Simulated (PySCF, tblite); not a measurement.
**Si₅H₁₂: infrared bands and NMR shifts**

What infrared bands and NMR shifts should Si₅H₁₂ (`[SiH3][Si]([SiH3])([SiH3])[SiH3]`) show?

The runs use tblite 0.8.0 and PySCF 2.14.0, with density-fitted response routines of our own; the level of theory stands in each step. All values are computed, except where a source is named. Atoms count from 0, in the outputs and in this text.

### 1 The starting structure

17 atoms, charge 0, multiplicity 1; geometry from: GFN2-xTB.

Bonds of the start (Å): Si0–Si1 2.34, Si1–Si2 2.34, Si1–Si3 2.34, Si1–Si4 2.34, Si0–H5 1.46, Si0–H6 1.46, Si0–H7 1.46, Si2–H8 1.46, Si2–H9 1.46, Si2–H10 1.46, Si3–H11 1.46, Si3–H12 1.46, Si3–H13 1.46, Si4–H14 1.46, Si4–H15 1.46, Si4–H16 1.46.

### 2 Vibrational analysis with GFN2-xTB

Job settings and geometry (Å):

```
{"job": {"kind": "ir", "xc": "GFN2-xTB", "basis": "xTB"}, "charge": 0, "multiplicity": 1}
Si    -0.406732    -0.873603    -2.139423
Si    -0.001753    -0.000696    -0.002283
Si    -0.011911     2.341106    -0.099278
Si    -1.671421    -0.727487     1.472719
Si     2.087617    -0.738454     0.762290
H     -1.700578    -0.451170    -2.680257
H     -0.411937    -2.338208    -2.155140
H      0.602909    -0.455279    -3.114556
H      0.242922     2.955580     1.205607
H     -1.293368     2.876880    -0.563724
H      1.008276     2.868431    -1.008328
H     -3.009844    -0.299960     1.059604
H     -1.723235    -2.186638     1.586589
H     -1.477172    -0.214704     2.830736
H      2.168074    -2.198390     0.849793
H      3.184687    -0.317186    -0.112011
H      2.406470    -0.228192     2.097753
```

**Question.** This job is followed by: GIAO PBE0/pcSseg-1 NMR shielding, non-relativistic, gas phase. What will the session give for the following? strongest single infrared mode (GFN2-xTB); zero-point energy (GFN2-xTB); 1H shifts against TMS (PBE0/pcSseg-1, means over atoms taken as alike); 29Si shifts against TMS (PBE0/pcSseg-1, means over atoms taken as alike).

The runs gave:

```
                                                                quantity                                          value
                               strongest single infrared mode (GFN2-xTB)                          752 cm⁻¹, 1026 km/mol
                                            zero-point energy (GFN2-xTB)                                  59.9 kcal/mol
  1H shifts against TMS (PBE0/pcSseg-1, means over atoms taken as alike)                                       3.64 ppm
29Si shifts against TMS (PBE0/pcSseg-1, means over atoms taken as alike)                             -108.2, -167.4 ppm
                                measured, and computed on the same scale  Si0 δ -89.6, -108.2; Si1 δ -165.9, -167.4 ppm
```

In words: No mode is imaginary among the 45: a minimum at this level. Unscaled tight-binding wavenumbers are off by several per cent, some by more. Its intensities can rank the bands wrongly. At PBE0/pcSseg-1: The widest tensor belongs to Si0, Si2, Si3, Si4: span 40 ppm, with a paramagnetic part of -423 ppm. 2 measured 29Si shifts can be compared: mean absolute error 10.0 ppm, mean signed error -10.0 ppm. Vibration, temperature and solvent are missing from the calculation, and it holds one conformer, so part of the miss against the measured shifts is not the functional's.

**Sources of the measured values.**

From C. Corminboeuf, T. Heine, J. Weber, Chem. Phys. Lett. 357 (2002) 1: 29Si shift of Si0, Si2, Si3, Si4 against TMS (phase not stated) -89.6 ppm; 29Si shift of Si1 against TMS (phase not stated) -165.9 ppm.

Cost: one of the runs behind this, the PBE0/pcSseg-1 NMR shielding run (17 atoms in its input), took 39 s (wall time) on one thread (processor not recorded).
